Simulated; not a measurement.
# LuAl2Ge2 (P-3m1): bands and what follows from them

What do the bands of LuAl2Ge2 (P-3m1) imply? The runs give the Fermi surface and transport coefficients.

Program: an electronic-structure code. Level of theory: DFT PBE, scalar-relativistic, plane waves, PAW. These are calculated values, not measurements.

2 further runs of the same task are left out: 2 set aside as unsound or not needed.

### 1 Starting point

Symmetry: P-3m1, No. 164, trigonal system. The conventional cell has a = 4.160 Å, b = 4.160 Å, c = 6.615 Å, α = 90.00°, β = 90.00°, γ = 120.00°. Lu (site symmetry -3m) has 6 Ge at 2.92 Å as nearest neighbours. Around Al (site symmetry 3m) lie 4 Ge at 2.50 to 2.58 Å. Ge (site symmetry 3m) has 4 Al at 2.50 to 2.58 Å as nearest neighbours.

Coordinates:

```
CELL_PARAMETERS angstrom
4.16000 0.00000 0.00000
-2.08000 3.60267 0.00000
0.00000 0.00000 6.61500
ATOMIC_POSITIONS crystal
Lu 0.00000 0.00000 0.00000
Al 0.33333 0.66667 0.64150
Al 0.66667 0.33333 0.35850
Ge 0.33333 0.66667 0.25137
Ge 0.66667 0.33333 0.74863
```

The cell is the deposited one, not relaxed. At PBE, an earlier run found 2.33 GPa for this cell of 19.828 Å³/atom (8×8×4 mesh), no gap.

### 2 Bands on a fine mesh, Fermi surface

input.yaml

```yaml
crystal:
  lattice:
    - [4.1600020889, 0.0, 0.0]
    - [-2.0800010445, 3.6026674887, 0.0]
    - [0.0, 0.0, 6.6150003468]
  atoms:
    - { symbol: Lu, position: [0.0, 0.0, 0.0] }
    - { symbol: Al, position: [0.3333333333, 0.6666666667, 0.6415] }
    - { symbol: Al, position: [0.6666666667, 0.3333333333, 0.3585] }
    - { symbol: Ge, position: [0.3333333333, 0.6666666667, 0.25137] }
    - { symbol: Ge, position: [0.6666666667, 0.3333333333, 0.74863] }
basis:
  ecutwfc: 420
  ecutrho_ratio: 4
kpoints:
  mp_grid: { grid: [8, 8, 4] }
hamiltonian:
  xc: pbe
scf:
  occupations: { method: gaussian, width: 0.05 }
output:
  forces: true
  stress: true
  eigenvalues: true
  eigenstates:
    nscf_kmesh: { grid: [12, 12, 8] }
    de_dk: true
    e_range: [-2.5, 2.5]
  write_density: true
  write_potential: true
  elf: true
  volumetric_format: npy
```

Launch:

```console
$ dft run input.yaml --threads 8 --pin off --max-ram 15360MiB --backend cpu --events-out ev --progress --plain --runs-dir out
```

The program printed, shortened:

```text
Warning: RAYON_NUM_THREADS=8 ignored (pool sized by the plan → 8); use --threads N
[...]
Pseudopotentials: kind: paw
Pseudopotential: Lu, paw, valence charge 25, recommended cutoff 420 eV (normal), Lu.paw
Pseudopotential: Al, paw, valence charge 3, recommended cutoff 420 eV (normal), Al.paw
Pseudopotential: Ge, paw, valence charge 14, recommended cutoff 420 eV (normal), Ge.paw
Functional definition: PBE
[...]
Crystal: 5 atoms, lattice volume = 99.140 Å³
Basis set: ecut = 420 eV, 1913 PW (Γ), exchange–correlation on 60×60×90 points (8 copies of the dense FFT grid, shifted against one another)
Bands: 36, of which v1, the nominal top of the filled ones, is band 30 counted from 1 (29 counted from 0)
Symmetry: 12 space group operations
Space group: P-3m1 (ITA 164), of the structure as read, at distance tolerance 4.6e-5 Å
k-points: 35 of 256
[...]
SCF iter   1: F=—  HF=-24399.045492 eV  |F-HF|=—  |Δ(HF+E_count)|=         —  Δρ=1.55e-3  dr2=7.88e-3  ethr=1.77e-3  ⟨swp⟩=8.1  Hψ=6045  notcnv=0
[...]
SCF iter  10: F=-24399.042004 eV  HF=-24399.042004 eV  |F-HF|=7.28e-12  |Δ(HF+E_count)|=  3.64e-11  Δρ=8.93e-8  dr2=9.45e-12  ethr=1.00e-12  ⟨swp⟩=12.5  Hψ=10680  notcnv=0
[...]
NSCF: frozen V_eff on 131 k-points
SCF converged after 10 iterations
Free energy (F): -24399.042004 eV
[...]
E sigma→0 (E₀):  -24399.040934 eV
Entropy (-TS):   -0.002140 eV (-0.428 meV/atom)
Fermi energy:    11.237213 eV
[...]
--- Forces (eV/Å), atoms counted from 1 ---
  atom   1  Lu    -0.00000000     0.00000000     0.00000000
  atom   2  Al    -0.00000000    -0.00000000     0.06314281
  atom   3  Al     0.00000000     0.00000000    -0.06314281
  atom   4  Ge    -0.00000000    -0.00000000    -0.06239973
  atom   5  Ge     0.00000000    -0.00000000     0.06239973
[...]
--- Stress (GPa, compression-positive) ---
        3.434321      -0.000000       0.000000
       -0.000000       3.434321      -0.000000
        0.000000      -0.000000       0.134112
  P = ⅓ Tr σ = 2.3343 GPa (23.343 kbar)
--- Band table (eV; the first three rows and the last of 35) ---
[...]
--- Fermi surface from the table of eigenstates, both spin states counted (twice the sheets' area in a run without spin) ---
  How far the three rows differ hints at the mesh's error and does not bound it.
  reading                E - E_F (eV)   area (Å⁻²)  resistivity times mean free path along x, y, z (Ω·m²), under one mean free path over the surface
  by tetrahedra                0.0793       18.973  1.1720e-15  1.1720e-15  6.4415e-15
  by the states' slopes        0.0455       16.600  1.4284e-15  1.4284e-15  4.3702e-15
  on every second point        0.0353       17.763  1.2740e-15  1.2740e-15  5.7731e-15
```

Run time: 3.8 s. Hardware: 8 threads of Arm Neoverse V2, shared host; peak memory 0.64 GiB.

This gives: volume 19.828 Å³/atom, pressure 2.33 GPa, no gap.

Bands that cross the Fermi level on the 12×12×8 mesh (edges cut at 2.5 eV from it):

```
spin  band  lowest (eV)  highest (eV)
both    30        -1.39          1.23
both    31        -0.02          2.41
```

Density in a lattice plane of the grid's cell (edges 4.16 and 6.62 Å, at 0.333 of the third edge), which holds Al and Ge.

Ten even steps from '0' (0.06 e/Å³) to '9' (42.47 e/Å³):
```
0000000000000000
0000000000000000
0000000000000000
0000000000231000
0000000001893000
0000000000331000
0000000000000000
0000000000000000
0000000000000000
0000000000000000
0000000000000000
0000000000000000
0000000000000000
0000000000000000
0000000000000000
0000000000000000
0000000000000000
0000000000000000
0000000000000000
0000000000000000
```
Columns run along the first of these edges and rows up along the second, over one cell in 16 and 20 even steps from the bottom left corner. Atoms in the plane (fractional): Al at (0.67, 0.36), Ge at (0.67, 0.75).

ELF in the same plane.

Values, 12 rows by 8 columns:
```
0.15 0.07 0.07 0.26 0.59 0.56 0.58 0.52
0.50 0.23 0.29 0.59 0.45 0.22 0.29 0.52
0.65 0.47 0.53 0.62 0.31 0.02 0.04 0.43
0.62 0.45 0.50 0.62 0.40 0.18 0.24 0.48
0.41 0.28 0.31 0.47 0.60 0.60 0.60 0.57
0.28 0.24 0.25 0.33 0.60 0.80 0.76 0.50
0.41 0.35 0.36 0.45 0.28 0.04 0.06 0.41
0.62 0.50 0.53 0.66 0.35 0.13 0.04 0.58
0.65 0.55 0.58 0.67 0.61 0.20 0.32 0.67
0.50 0.49 0.49 0.50 0.44 0.36 0.38 0.47
0.15 0.13 0.13 0.16 0.20 0.19 0.20 0.19
0.07 0.09 0.08 0.09 0.25 0.39 0.36 0.19
```
Columns run along the first of these edges and rows up along the second, over one cell in 8 and 12 even steps from the bottom left corner. Atoms in the plane (fractional): Al at (0.67, 0.36), Ge at (0.67, 0.75).

Both are smooth fields of the valence electrons: close to the nuclei they are not physical.

Outside the cores ELF peaks at 0.82 on the Al–Ge line, 1.1 Å from Al; 0.63 beside Ge, off the lines to its neighbours, 1.3 Å from Ge.

### 3 States of the whole zone by energy, transport at constant relaxation time

input.yaml, as its differences from that of step 2:

```diff
@@ -24,9 +24,2 @@
   eigenvalues: true
-  eigenstates:
-    nscf_kmesh: { grid: [12, 12, 8] }
-    de_dk: true
-    e_range: [-2.5, 2.5]
-  write_density: true
-  write_potential: true
-  elf: true
-  volumetric_format: npy
+  states_by_energy: { minimum_broadening: 0.05 }
```

Launch:

```console
$ dft run input.yaml --threads 8 --pin off --max-ram 15360MiB --backend cpu --events-out ev --progress --plain --runs-dir out
```

The program printed, shortened:

```text
Warning: RAYON_NUM_THREADS=8 ignored (pool sized by the plan → 8); use --threads N
[...]
[... 5 set-up lines as earlier in the session ...]
[...]
Crystal: 5 atoms, lattice volume = 99.140 Å³
Basis set: ecut = 420 eV, 1913 PW (Γ), exchange–correlation on 60×60×90 points (8 copies of the dense FFT grid, shifted against one another)
Bands: 36, of which v1, the nominal top of the filled ones, is band 30 counted from 1 (29 counted from 0)
[... 2 set-up lines as earlier in the session ...]
k-points: 35 of 256
[...]
SCF iter   1: F=—  HF=-24399.045492 eV  |F-HF|=—  |Δ(HF+E_count)|=         —  Δρ=1.55e-3  dr2=7.88e-3  ethr=1.77e-3  ⟨swp⟩=8.1  Hψ=6045  notcnv=0
[...]
SCF iter   7: F=-24399.042004 eV  HF=-24399.042004 eV  |F-HF|=1.19e-9  |Δ(HF+E_count)|=   2.75e-8  Δρ=2.32e-6  dr2=5.58e-9  ethr=1.69e-10  ⟨swp⟩=11.9  Hψ=8425  notcnv=0
[...]
NSCF: frozen V_eff on 8 k-points
SCF converged after 7 iterations
Free energy (F): -24399.042004 eV
[...]
E sigma→0 (E₀):  -24399.040934 eV
Entropy (-TS):   -0.002140 eV (-0.428 meV/atom)
Fermi energy:    11.237218 eV
[...]
--- Forces (eV/Å), atoms counted from 1 ---
  atom   1  Lu    -0.00000000    -0.00000000     0.00000000
  atom   2  Al    -0.00000000     0.00000000     0.06314124
  atom   3  Al     0.00000000     0.00000000    -0.06314124
  atom   4  Ge    -0.00000000    -0.00000000    -0.06240720
  atom   5  Ge     0.00000000    -0.00000000     0.06240720
[...]
--- Stress (GPa, compression-positive) ---
        3.434326      -0.000000       0.000000
       -0.000000       3.434326      -0.000000
        0.000000      -0.000000       0.134131
  P = ⅓ Tr σ = 2.3343 GPa (23.343 kbar)
--- Band table (eV; the first three rows and the last of 35) ---
[...]
```

It took 3.5 min on 8 threads of Arm Neoverse V2, shared host; peak memory 1.5 GiB.

Read off: volume 19.828 Å³/atom, pressure 2.33 GPa, no gap.

A script then sums the file of states by energy over Fermi windows, for rigid-band transport at a constant relaxation time τ. Negative carriers are holes, and the chemical potential counts from the run's Fermi level:

```
T (K)  electrons added (10¹⁹ cm⁻³)  chemical potential (eV)  σ/τ xx (10²⁰/Ω m s)  Seebeck xx (μV/K)  Seebeck zz (μV/K)  Lorenz xx (10⁻⁸ V²/K²)
  600                            0                    0.060                 6.94                 -7                -58                    2.37
  600                            1                    0.060                 6.95                 -7                -58                    2.37
  600                           -1                    0.059                 6.94                 -7                -58                    2.37
  600                           10                    0.066                 6.97                 -7                -58                    2.37
  600                          -10                    0.053                 6.92                 -7                -58                    2.37
  600                          100                    0.119                 7.13                 -5                -53                    2.33
  600                         -100                   -0.005                  6.7                 -9                -56                    2.40
  900                            0                    0.052                 6.84                 -9                -75                    2.28
  900                            1                    0.053                 6.85                 -9                -75                    2.28
  900                           -1                    0.052                 6.84                 -9                -75                    2.28
  900                           10                    0.059                 6.86                 -8                -75                    2.27
  900                          -10                    0.046                 6.82                 -9                -75                    2.28
  900                          100                    0.113                    7                 -5                -70                    2.24
  900                         -100                   -0.013                 6.62                -11                -76                    2.32
```

### 4 Summary of results

| quantity | value |
| --- | --- |
| Fermi-surface area, spins summed | 18.97 Å⁻² |
| resistivity × mean free path, xx and zz | 1.17, 6.44 × 10⁻¹⁵ Ω m² |
| largest S²σ/τ along x | at 900 K with 100 × 10¹⁹ cm⁻³ holes, S = -11 μV/K |

**Reading.** On the fine mesh the Fermi surface has sheets from 2 bands. Among the cases computed, S²σ/τ along x is largest at 900 K for hole doping of 100 × 10¹⁹ cm⁻³. That is the edge of the range tried, not a located peak. Spin–orbit coupling is left out, though the cell holds Lu; it splits the 4f levels.
